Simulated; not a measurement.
## CdH2O2, space group P-3m1: a point defect in a supercell, step by step

Program: the Python package of the program (0.2.0).

Typed at the interpreter:
```pycon
>>> from dataclasses import dataclass
>>> import warnings
>>> import dft as az
>>> import numpy as np
>>> from pymatgen.core import Lattice, Structure
>>> from pymatgen.io.ase import AseAtomsAdaptor
>>> @dataclass
... class Settings:
...     functional: str = "pbe"
...     k_density: float = 1.4
...     occupations: str = "fermi_dirac"
...     smearing_width: float = 0.05
...
>>> cfg = Settings()
>>> warnings.simplefilter("ignore", az.DeckWarning)
>>> pmg_structure = Structure(
...     Lattice([(3.515526, 0.0, 0.0), (-1.757763, 3.044535, 0.0), (0.0, 0.0, 4.642979)]),
...     ["Cd", "H", "H", "O", "O"],
...     [
...         (0.0, 0.0, 0.0),
...         (2 / 3, 1 / 3, 0.550961),
...         (1 / 3, 2 / 3, 0.449039),
...         (2 / 3, 1 / 3, 0.759372),
...         (1 / 3, 2 / 3, 0.240628),
...     ],
... )
>>> system = az.Crystal.from_ase(AseAtomsAdaptor.get_atoms(pmg_structure))
>>> host = system.supercell(2, 2, 1)
>>> defective = host.vacancy("H", at=(2 / 3, 1 / 3, 0.550961))
>>> def settled(structure):
...     return (
...         structure.calculation()
...         .functional(cfg.functional)
...         .basis(31 * az.Ry)
...         .kpoints(density=cfg.k_density)
...         .occupations(cfg.occupations, width=cfg.smearing_width)
...         .band_table()
...     )
...
>>> perfect = settled(host).run(threads=1, backend="cpu").report

>>> model = (
...     settled(defective)
...     .relax(force_tolerance=0.02, max_steps=40)
... )
>>> res = model.run(threads=1, backend="cpu")
>>> report = res.report
>>> report["converged"], report["free_energy_ev"]
(True, -37666.58551689444)
>>> res.lattice.cell_ang
array([[ 7.0310522 ,  0.        ,  0.        ],
       [-3.5155261 ,  6.08906982,  0.        ],
       [ 0.        ,  0.        ,  4.642979  ]])
>>> n_host, n_defect = len(perfect["lattice"]["sites"]), len(report["lattice"]["sites"])
>>> print(f"perfect cell: {n_host} atoms, F = {perfect['free_energy_ev']:.4f} eV")
perfect cell: 20 atoms, F = -37685.0109 eV
>>> print(f"defect cell:  {n_defect} atoms, F = {report['free_energy_ev']:.4f} eV")
defect cell:  19 atoms, F = -37666.5855 eV
>>> print(f"difference {report['free_energy_ev'] - perfect['free_energy_ev']:.4f} eV (no chemical potentials)")
difference 18.4254 eV (no chemical potentials)
>>> pull = np.linalg.norm(report["forces_ev_ang"], axis=1)
>>> for atom in np.argsort(-pull)[:5]:
...     print(f"force on {res.lattice.sites[atom].symbol}{atom}: {pull[atom]:.3f} eV/A")
...
force on O3: 0.014 eV/A
force on O8: 0.014 eV/A
force on O13: 0.014 eV/A
force on Cd4: 0.012 eV/A
force on H1: 0.011 eV/A
>>> for site in res.lattice.sites:
...     print(f"{site.symbol:2s}", " ".join(f"{v:8.4f}" for v in site.position_ang))
...
Cd   0.0605   0.0349  -0.0872
H    0.4330   1.7797   2.0573
O    1.7578   1.0148   3.3997
O    0.0521   1.9996   1.1759
Cd  -1.7578   3.0445   0.1809
H   -0.2125   3.9367   2.6333
H   -1.7578   5.5742   2.0573
O   -0.0477   4.0319   3.5896
O   -1.7578   5.1344   1.1759
Cd   3.4551   0.0349  -0.0872
H    5.2733   1.2602   2.6333
H    3.0825   1.7797   2.0573
O    5.2733   1.0699   3.5896
O    3.4634   1.9996   1.1759
Cd   1.7578   2.9747  -0.0872
H    3.7280   3.9367   2.6333
H    1.7578   5.0742   1.9366
O    3.5632   4.0319   3.5896
O    1.7578   5.0742   0.9617
```

What to keep in mind:
- Absolute energies stand on the zero of these potentials, so only differences at equal settings mean something. A total without «per atom» is that of the cell as typed.
- The cell holds an odd number of electrons and is run without spin, so a magnetic state may lie lower.
- Extra carriers fill band states at a few k-points, so forces and energy hang on the mesh.
- The difference holds no chemical potentials.
- This cell is a computed structure, which may not be the phase found in nature.
- The supercell is small, so the defect meets its images and the energies aren't those of an isolated defect; a partly filled defect level may also lower its energy by spin or distortion. For a charged cell the difference holds no correction, alignment or term for the electrons' reservoir.
- Run time: 42 s on 1 thread of Arm Neoverse V1, on a shared host, peak memory 0.6 GiB.

(Lines on the test bed's own set-up are left out of the output.)
